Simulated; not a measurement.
# Nb5O: from a guess to a relaxed structure, part 2 of 2

Aim: relax a trial structure of Nb5O and see where it ends.

DFT PBE, scalar-relativistic, plane waves, PAW.

**4. Final relaxation**

The end of the coarse run is made exact in the group found at a tolerance of 0.06 Å and reduced to its primitive cell.

File input.yaml:

```yaml
crystal:
  lattice:
    - [0.0, 3.8058520809, 3.8058520809]
    - [3.8058520809, 0.0, 3.8058520809]
    - [3.8058520809, 3.8058520809, 0.0]
  atoms:
    - { symbol: Nb, position: [0.75, 0.75, 0.75] }
    - { symbol: Nb, position: [0.8680634642, 0.3773121786, 0.3773121786] }
    - { symbol: Nb, position: [0.3773121786, 0.3773121786, 0.3773121786] }
    - { symbol: Nb, position: [0.3773121786, 0.8680634642, 0.3773121786] }
    - { symbol: Nb, position: [0.3773121786, 0.3773121786, 0.8680634642] }
    - { symbol: O, position: [0.0, 0.0, 0.0] }
basis:
  ecutwfc: 420
kpoints:
  mp_grid: { grid: [8, 8, 8] }
hamiltonian:
  xc: pbe
scf:
  occupations: { method: gaussian, width: 0.1 }
output:
  forces: true
  stress: true
  eigenvalues: true
relax:
  adjacent_minimum: "off"
  f_tol: 0.01
  max_steps: 80
  cell: { stress_tol: 0.05 }
```

Run with:

```bash
$ dft run input.yaml --threads 1 --pin off --max-ram 2560MiB --backend cpu --events-out ev --progress --plain --runs-dir out
```

The log of the run:

```text
Warning: RAYON_NUM_THREADS=1 ignored (pool sized by the plan → 1); use --threads N
Engine: dft, aarch64-unknown-linux-gnu
Pseudopotentials: kind: paw
Pseudopotential: Nb, paw, valence charge 13, recommended cutoff 420 eV (normal), Nb.paw
Pseudopotential: O, paw, valence charge 6, recommended cutoff 420 eV (normal), O.paw
Functional definition: PBE
  parameter kappa = 0.804
  parameter beta = 0.06672455060314922
  exchange = pbe_x(kappa = kappa, mu = beta*pi^2/3)
  correlation = pbe_c(beta = beta)
Crystal: 6 atoms, lattice volume = 110.252 Å³
Basis set: ecut = 420 eV, 2109 PW (Γ), exchange–correlation on 72×72×72 points (8 copies of the dense FFT grid, shifted against one another)
Bands: 43, of which v1, the nominal top of the filled ones, is band 36 counted from 1 (35 counted from 0)
Symmetry: 24 space group operations
Space group: F-43m (ITA 216), of the structure as read, at distance tolerance 4.8e-5 Å
k-points: 29 of 512 (time reversal used)
Non-local potential: Nb, projectors of the file, l = 0: 3, l = 1: 2, l = 2: 2, l = 3: 1
Non-local potential: O, projectors of the file, l = 0: 2, l = 1: 2, l = 2: 1
PAW form: soft (Blöchl's): semilocal exchange-correlation on the pseudo side does not see the compensation charge
PAW one-centre angular grid: Nb, 590 points (default); XC on 64 Gauss nodes
PAW one-centre angular grid: O, 110 points (default); XC on 64 Gauss nodes
Initial density: superposition of atomic densities (neutral atoms: chi_scale 0, normalization atom), corrected by the library's trained network
Initial wavefunctions: pseudopotential atomic-orbital guess
Functional: x = pbe(κ = 0.804, μ = 0.2195149727645171), c = pbe(β = 0.06672455060314922)
SCF iter   1: F=—  HF=-23321.723405 eV  |F-HF|=—  |Δ(HF+E_count)|=         —  Δρ=1.47e-2  dr2=2.65e-1  ethr=1.77e-3  ⟨swp⟩=5.7  Hψ=4865  notcnv=0
preconditioner: auto → Kerker (q_TF=auto, 2.535 Å⁻¹)  [metal: Δε(μ)=0.025 eV  Ē_g=4.262 eV  σ=0.100 eV  W_gap=0.14  n_scr=26 (ndim 8)  ℏωp=19.7 eV  f_vac=0.000  D(μ)=8.27/eV (n_scr^D=88)]
SCF iter   2: F=—  HF=-23321.703415 eV  |F-HF|=—  |Δ(HF+E_count)|=   2.00e-2  Δρ=6.62e-3  dr2=5.66e-2  ethr=3.74e-4  ⟨swp⟩=1.1  Hψ=1485  notcnv=0  defer=1
SCF iter   3: F=—  HF=-23321.698479 eV  |F-HF|=—  |Δ(HF+E_count)|=   4.94e-3  Δρ=7.88e-4  dr2=6.01e-4  ethr=7.97e-5  ⟨swp⟩=1.9  Hψ=1353  notcnv=0  defer=1
SCF iter   4: F=—  HF=-23321.698473 eV  |F-HF|=—  |Δ(HF+E_count)|=   6.42e-6  Δρ=1.11e-4  dr2=1.22e-5  ethr=8.46e-7  ⟨swp⟩=2.0  Hψ=1538  notcnv=0  defer=1
SCF iter   5: F=—  HF=-23321.698488 eV  |F-HF|=—  |Δ(HF+E_count)|=   1.49e-5  Δρ=2.56e-5  dr2=8.84e-7  ethr=1.72e-8  ⟨swp⟩=2.2  Hψ=1600  notcnv=0  defer=2
SCF iter   6: F=-23321.698488 eV  HF=-23321.698488 eV  |F-HF|=2.47e-8  |Δ(HF+E_count)|=   8.95e-8  Δρ=5.58e-6  dr2=6.03e-8  ethr=1.41e-10  ⟨swp⟩=9.1  Hψ=4720  notcnv=0
SCF 1 converged in 6 iterations: F = -23321.698488 eV  dr2 = 6.03e-8
relax step   1: F+E_penalty+E_count = -23321.69848764 eV  Δ(F+E_penalty+E_count) = +0.000e0 eV  max|allowed force component| = 9.127e-2 eV/Å  Δτ_max = 0.0000 Å  P = -0.320 GPa  Ω = 110.252 Å³  (6 SCF iters, dr2 threshold 1.00e-7 eV, accepted)
Crystal: 6 atoms, lattice volume = 109.868 Å³
Initial density: handed on by an earlier stage of this run
Initial wavefunctions: those handed on with the density
iter 1 solved again at ethr=9.90e-6 eV; its pass at ethr=3.10e-3 eV (dr2=7.03e-3 eV) is discarded
SCF iter   1: F=—  HF=-23321.701261 eV  |F-HF|=—  |Δ(HF+E_count)|=         —  Δρ=1.78e-3  dr2=7.77e-3  ethr=9.90e-6  ⟨swp⟩=1.1  Hψ=4634  notcnv=0
preconditioner: auto → Kerker (q_TF=auto, 2.537 Å⁻¹)  [metal: Δε(μ)=0.026 eV  Ē_g=4.302 eV  σ=0.100 eV  W_gap=0.14  n_scr=26 (ndim 8)  ℏωp=19.7 eV  f_vac=0.000  D(μ)=7.44/eV (n_scr^D=64)]
SCF iter   2: F=—  HF=-23321.700276 eV  |F-HF|=—  |Δ(HF+E_count)|=   9.84e-4  Δρ=9.66e-4  dr2=2.63e-3  ethr=9.90e-6  ⟨swp⟩=1.2  Hψ=1253  notcnv=0
SCF iter   3: F=—  HF=-23321.699802 eV  |F-HF|=—  |Δ(HF+E_count)|=   4.75e-4  Δρ=1.32e-4  dr2=3.87e-5  ethr=3.70e-6  ⟨swp⟩=2.0  Hψ=1656  notcnv=0
SCF iter   4: F=—  HF=-23321.699813 eV  |F-HF|=—  |Δ(HF+E_count)|=   1.17e-5  Δρ=5.08e-5  dr2=7.38e-6  ethr=5.45e-8  ⟨swp⟩=2.0  Hψ=1688  notcnv=0
SCF iter   5: F=—  HF=-23321.699812 eV  |F-HF|=—  |Δ(HF+E_count)|=   1.56e-6  Δρ=1.51e-5  dr2=7.27e-7  ethr=1.04e-8  ⟨swp⟩=2.1  Hψ=1500  notcnv=0
SCF iter   6: F=-23321.699811 eV  HF=-23321.699812 eV  |F-HF|=2.56e-8  |Δ(HF+E_count)|=   1.35e-7  Δρ=4.50e-6  dr2=4.07e-8  ethr=7.33e-10  ⟨swp⟩=5.4  Hψ=4417  notcnv=0
the search or the solves at the SCF's close seem to have found levels that the self-consistency loop had missed (the run counts 1). By its estimate they hold under 1e-12 electrons; where the run keeps them, the occupations were computed again with them
SCF 2 converged in 6 iterations: F = -23321.699811 eV  dr2 = 4.07e-8
relax step   2: F+E_penalty+E_count = -23321.69981149 eV  Δ(F+E_penalty+E_count) = -1.324e-3 eV  max|allowed force component| = 5.603e-2 eV/Å  Δτ_max = 0.0077 Å  P = +0.344 GPa  Ω = 109.868 Å³  energy of the carried Pulay correction = +3.429e-4 eV  (6 SCF iters, dr2 threshold 5.21e-7 eV, accepted)
Crystal: 6 atoms, lattice volume = 110.128 Å³
iter 1 solved again at ethr=2.32e-6 eV; its pass at ethr=3.10e-3 eV (dr2=1.65e-3 eV) is discarded
SCF iter   1: F=—  HF=-23321.700608 eV  |F-HF|=—  |Δ(HF+E_count)|=         —  Δρ=8.67e-4  dr2=1.73e-3  ethr=2.32e-6  ⟨swp⟩=1.0  Hψ=4631  notcnv=0
preconditioner: auto → Kerker (q_TF=auto, 2.536 Å⁻¹)  [metal: Δε(μ)=0.024 eV  Ē_g=4.295 eV  σ=0.100 eV  W_gap=0.13  n_scr=26 (ndim 8)  ℏωp=19.7 eV  f_vac=0.000  D(μ)=7.60/eV (n_scr^D=64)]
SCF iter   2: F=—  HF=-23321.700428 eV  |F-HF|=—  |Δ(HF+E_count)|=   1.81e-4  Δρ=4.38e-4  dr2=5.48e-4  ethr=2.32e-6  ⟨swp⟩=1.0  Hψ=1247  notcnv=0
SCF iter   3: F=—  HF=-23321.700339 eV  |F-HF|=—  |Δ(HF+E_count)|=   8.86e-5  Δρ=5.85e-5  dr2=8.09e-6  ethr=7.72e-7  ⟨swp⟩=2.0  Hψ=1601  notcnv=0
SCF iter   4: F=—  HF=-23321.700345 eV  |F-HF|=—  |Δ(HF+E_count)|=   5.88e-6  Δρ=2.75e-5  dr2=2.19e-6  ethr=1.14e-8  ⟨swp⟩=2.2  Hψ=1552  notcnv=0
iter 5 did not close the SCF: its close was put off for the readings that it lacked (scf_convergence_deferred on its scf_iter line)
SCF iter   5: F=-23321.700344 eV  HF=-23321.700344 eV  |F-HF|=1.91e-8  |Δ(HF+E_count)|=   5.17e-7  Δρ=6.68e-6  dr2=5.36e-8  ethr=3.08e-9  ⟨swp⟩=2.0  Hψ=1679  notcnv=0
SCF iter   6: F=-23321.700344 eV  HF=-23321.700344 eV  |F-HF|=1.75e-10  |Δ(HF+E_count)|=   1.45e-9  Δρ=1.11e-6  dr2=7.89e-10  ethr=7.55e-11  ⟨swp⟩=2.1  Hψ=4020  notcnv=0
SCF 3 converged in 6 iterations: F = -23321.700344 eV  dr2 = 7.89e-10
relax step   3: F+E_penalty+E_count = -23321.70034441 eV  Δ(F+E_penalty+E_count) = -5.329e-4 eV  max|allowed force component| = 1.784e-4 eV/Å  Δτ_max = 0.0027 Å  P = -0.041 GPa  Ω = 110.128 Å³  energy of the carried Pulay correction = +1.102e-4 eV  (6 SCF iters, dr2 threshold 2.96e-7 eV, accepted)
Initial wavefunctions: pseudopotential atomic-orbital guess (no wavefunctions were taken with the density)
iter 1 solved again at ethr=5.80e-8 eV; its pass at ethr=3.10e-3 eV (dr2=4.12e-5 eV) is discarded
SCF iter   1: F=—  HF=-23321.700279 eV  |F-HF|=—  |Δ(HF+E_count)|=         —  Δρ=2.51e-6  dr2=1.86e-9  ethr=5.80e-8  ⟨swp⟩=3.6  Hψ=8005  notcnv=0
eigensolver tolerance schedule: the retry pair's looser diagonalisation over-reported the residual by 22191.57 of it (diagonalisation noise at 0.71 of the residual, at the tolerance the schedule requests for it); recorded, not acted on — ethr = c·dr2/N_el stays at c = 1.0e-1
preconditioner: auto → Kerker (q_TF=auto, 2.536 Å⁻¹)  [metal: Δε(μ)=0.026 eV  Ē_g=4.293 eV  σ=0.100 eV  W_gap=0.14  n_scr=26 (ndim 8)  ℏωp=19.7 eV  f_vac=0.000  D(μ)=7.60/eV (n_scr^D=64)]
SCF iter   2: F=—  HF=-23321.700288 eV  |F-HF|=—  |Δ(HF+E_count)|=   9.02e-6  Δρ=1.46e-6  dr2=7.47e-10  ethr=2.61e-12  ⟨swp⟩=3.7  Hψ=3355  notcnv=0
SCF iter   3: F=—  HF=-23321.700288 eV  |F-HF|=—  |Δ(HF+E_count)|=  6.26e-10  Δρ=3.22e-7  dr2=1.03e-10  ethr=1.05e-12  ⟨swp⟩=2.0  Hψ=1687  notcnv=0
iter 4 did not close the SCF: its close was put off for the readings that it lacked (scf_convergence_deferred on its scf_iter line)
SCF iter   4: F=-23321.700288 eV  HF=-23321.700288 eV  |F-HF|=7.28e-12  |Δ(HF+E_count)|=  3.64e-11  Δρ=1.41e-7  dr2=2.63e-11  ethr=1.00e-12  ⟨swp⟩=1.0  Hψ=1247  notcnv=0
iter 5 did not close the SCF: its close was put off for the readings that it lacked (scf_convergence_deferred on its scf_iter line)
SCF iter   5: F=-23321.700288 eV  HF=-23321.700288 eV  |F-HF|=3.64e-12  |Δ(HF+E_count)|=  1.09e-11  Δρ=3.70e-8  dr2=1.77e-12  ethr=1.00e-12  ⟨swp⟩=1.0  Hψ=1247  notcnv=0
iter 6 did not close the SCF: its close was put off for the readings that it lacked (scf_convergence_deferred on its scf_iter line)
SCF iter   6: F=-23321.700288 eV  HF=-23321.700288 eV  |F-HF|=0.00e0  |Δ(HF+E_count)|=  3.64e-12  Δρ=6.48e-9  dr2=1.13e-13  ethr=1.00e-12  ⟨swp⟩=1.0  Hψ=1247  notcnv=0
iter 7 did not close the SCF: its close was put off for the readings that it lacked (scf_convergence_deferred on its scf_iter line)
SCF iter   7: F=-23321.700288 eV  HF=-23321.700288 eV  |F-HF|=3.64e-12  |Δ(HF+E_count)|=  7.28e-12  Δρ=1.94e-9  dr2=5.80e-15  ethr=1.00e-12  ⟨swp⟩=1.0  Hψ=1247  notcnv=0
SCF iter   8: F=-23321.700288 eV  HF=-23321.700288 eV  |F-HF|=3.64e-12  |Δ(HF+E_count)|=  1.82e-11  Δρ=5.86e-10  dr2=3.49e-16  ethr=1.00e-12  ⟨swp⟩=1.1  Hψ=2642  notcnv=0
SCF 4 converged in 8 iterations: F = -23321.700288 eV  dr2 = 3.49e-16
relax step   4: F+E_penalty+E_count = -23321.70028816 eV  Δ(F+E_penalty+E_count) = +5.625e-5 eV  max|allowed force component| = 1.731e-4 eV/Å  Δτ_max = 0.0000 Å  P = -0.042 GPa  Ω = 110.128 Å³  stress off target by 4.23e-2 GPa  SCF on the basis re-selected at this cell (its energy is not comparable with the rows above)  (8 SCF iters)
basis re-selected at this cell: Δ(F+E_penalty+E_count) = +5.625e-5 eV, ΔP = -0.001 GPa vs the last step (what re-selecting the basis moved, of the pressure what is left beyond the Pulay correction that the steps carried, after the strain that the cell walked since its last selection, with what the two solves' SCF thresholds leave and, on support functions, any second-order correction that the steps lacked; it is no measure of the basis error at this ecutwfc). This SCF's stress stands 4.23e-2 GPa from its target on what of the cell is left free (relax.cell.stress_tol is 5.00e-2 GPa) and its largest allowed force component is 1.73e-4 eV/Å (relax.f_tol is 1.00e-2 eV/Å): within both
SCF converged after 8 iterations
Free energy (F): -23321.700288 eV
Harris-Foulkes:  -23321.700288 eV  (|F-HF|=3.64e-12)
Internal energy: -23321.662268 eV  (E = F + TS)
E sigma→0 (E₀):  -23321.681278 eV
Entropy (-TS):   -0.038020 eV (-6.337 meV/atom)
Fermi energy:    14.788482 eV
--- Per-component energies (eV) ---
  E_band       = -512.411073
  E_kinetic    = 2143.633499
  E_local      = -4494.359614  (includes V_loc(G=0)·N_el)
  E_nonlocal   = 654.049645
  E_hartree    = 1456.242381
  E_xc         = -947.844547
  E_vxc        = -1153.982041  (∫ρ·V_xc dr)
  E_paw        = -15524.958102  (= ΣΔE_a)
  E_vpaw       = -574.239532  (= ΣTr[D̂ρ^β])
  E_aug_tail   = 0.002210  (compensation charges beyond the density's cutoff)
  E_ewald      = -6608.427740
  E_smearing   = -0.038020  (= −TS)
  E_closure    = -0.000000  (closes the sum)
  Σ components = -23321.700288   (vs F -23321.700288, Δ=0.00e0)
--- Forces (eV/Å), atoms counted from 1 ---
  atom   1  Nb    -0.00000000     0.00000000    -0.00000000
  atom   2  Nb    -0.00017307     0.00017307     0.00017307
  atom   3  Nb    -0.00017307    -0.00017307    -0.00017307
  atom   4  Nb     0.00017307    -0.00017307     0.00017307
  atom   5  Nb     0.00017307     0.00017307    -0.00017307
  atom   6  O     -0.00000000     0.00000000     0.00000000
  max |Σ_I F_I| component: 5.03e-17 eV/Å
--- Stress (GPa, compression-positive) ---
       -0.042331       0.000000       0.000000
        0.000000      -0.042331      -0.000000
        0.000000       0.000000      -0.042331
  P = ⅓ Tr σ = -0.0423 GPa (-0.423 kbar)
--- Band table (eV; the first three rows and the last of 29) ---
  k-point 0: bands = ["-40.1983", "-39.9827", "-39.5695", "-39.5695", "-39.5695", "-17.4998", "-16.5629", "-16.5629", "-16.5629", "-16.1434", "-16.1434", "-16.1185", "-16.1185", "-16.1185", "-15.2874", "-15.2874", "-15.2874", "-14.9606", "-14.9606", "-14.9606", "-2.1087", "9.3427", "10.6060", "11.0857", "11.0857", "11.0857", "11.5779", "11.5779", "11.5779", "12.8783", "12.8783", "14.0156", "14.0156", "14.0156", "14.9199", "14.9199", "15.5932", "15.5932", "15.5932", "17.8097", "17.8097", "17.8097", "18.3461"]
  k-point 1: bands = ["-40.1966", "-39.9735", "-39.5814", "-39.5696", "-39.5696", "-17.4472", "-16.5431", "-16.5431", "-16.5422", "-16.1665", "-16.1665", "-16.1243", "-16.0780", "-16.0780", "-15.3191", "-15.3191", "-15.2873", "-15.0462", "-14.9721", "-14.9721", "-2.1056", "9.4979", "10.4658", "11.1352", "11.1352", "11.3098", "11.6985", "11.6985", "11.7832", "12.9603", "12.9603", "13.8725", "13.8889", "13.8889", "14.9646", "14.9646", "15.4931", "15.6183", "15.6183", "17.6712", "17.6712", "17.7749", "17.8718"]
  k-point 2: bands = ["-40.1930", "-39.9479", "-39.6132", "-39.5697", "-39.5697", "-17.3125", "-16.5008", "-16.5008", "-16.4719", "-16.1645", "-16.1645", "-16.1379", "-16.0181", "-16.0181", "-15.4156", "-15.4156", "-15.2872", "-15.2808", "-14.9946", "-14.9946", "-2.0985", "9.8449", "10.4577", "11.2698", "11.2698", "11.6327", "11.9916", "11.9916", "12.2790", "13.1569", "13.1569", "13.5895", "13.7183", "13.7183", "14.9434", "14.9434", "15.1948", "15.7294", "15.7294", "16.8853", "17.2830", "17.2830", "17.6936"]
  k-point 28: bands = ["-40.1867", "-39.8350", "-39.7382", "-39.5702", "-39.5697", "-16.7346", "-16.5528", "-16.3734", "-16.2451", "-16.2215", "-16.2114", "-16.0616", "-15.8773", "-15.8629", "-15.7447", "-15.6947", "-15.4624", "-15.4599", "-15.1747", "-15.1699", "-2.0838", "11.0342", "11.2133", "11.4104", "12.1918", "12.3114", "12.3356", "12.5520", "12.9884", "13.2001", "13.2282", "13.3458", "13.5571", "14.0555", "14.6116", "14.9297", "15.0273", "15.4300", "15.5812", "15.7310", "15.9261", "16.3911", "16.4588"]
--- Relaxed structure (3 steps of the walk, 3 accepted, 1 SCFs on fresh bases) ---
  F+E_penalty+E_count = -23321.70028816 eV   max|allowed force component| = 1.731e-4 eV/Å   (the final SCF, on the basis selected at the relaxed cell)
  cell:  # Å, volume = 110.1284 Å³
    - [-1.5795653301976327e-33, 3.804431230922, 3.804431230922]
    - [3.804431230922, -4.585834829606031e-33, 3.804431230922]
    - [3.804431230922, 3.804431230922, -2.292917414803015e-33]
  atoms:
    - { symbol: Nb, position: [0.7500000000000001, 0.7500000000000001, 0.7500000000000001] }
    - { symbol: Nb, position: [0.86691625503747, 0.37769458165417685, 0.3776945816541768] }
    - { symbol: Nb, position: [0.37769458165417685, 0.37769458165417685, 0.37769458165417685] }
    - { symbol: Nb, position: [0.37769458165417685, 0.86691625503747, 0.3776945816541768] }
    - { symbol: Nb, position: [0.37769458165417685, 0.37769458165417685, 0.86691625503747] }
    - { symbol: O, position: [-2.373980362869997e-20, -3.3235725080188694e-20, -1.4243882177226012e-20] }
```

Run time: 59 s. Hardware: 1 thread of Arm Neoverse V1, shared host; peak memory 0.39 GiB.

Relaxation path:

```csv
step,energy from step 1 (eV/cell),largest force component (eV/Å),pressure (GPa),volume (Å³)
1,0.0000,0.0913,-0.32,110.25
2,-0.0013,0.0560,0.34,109.87
3,-0.0019,0.0002,-0.04,110.13
4,-0.0018,0.0002,-0.04,110.13
```

Step 1 is the start. Step 4 repeats the geometry before it on a plane-wave basis chosen anew for that cell, so its energy need not be comparable with the rows above.

Lengths and angles in the start's conventional setting:

|  | before | after | change |
| --- | --- | --- | --- |
| a (Å) | 7.612 | 7.609 | 0.0 % |
| b (Å) | 7.612 | 7.609 | 0.0 % |
| c (Å) | 7.612 | 7.609 | 0.0 % |
| volume (Å³/atom) | 18.38 | 18.35 | -0.1 % |
| shortest distance (Å) | 2.641 | 2.632 | -0.3 % |
| space group (0.01 Å) | F-43m | F-43m | same |

Forces and stress were held to the start's 24 operations: a distortion of lower symmetry was not tested.

**5. Outcome**

This closing draws on all 2 parts. Changes of volume or cell count from the first structure of part 1.

| quantity | value |
| --- | --- |
| symmetry at the end (tolerance 0.05 Å) | space group F-43m (No. 216) |
| conventional cell | a = 7.609 Å, b = 7.609 Å, c = 7.609 Å, α = 90.00°, β = 90.00°, γ = 90.00° |
| volume | 18.35 Å³/atom |
| energy over the elements (uncorrected; H, N, O, F and Cl as molecules) | +0.78 eV/atom |
| gap on the mesh | none (metal) |

In words: The space group F-43m (No. 216) is kept, and the volume per atom grows by 30.4 % from the first guess. With a positive formation energy it can't be a ground state. No finished test with a distortion of lower symmetry is shown, so the end may be a saddle point. Other magnetic orders were not searched.
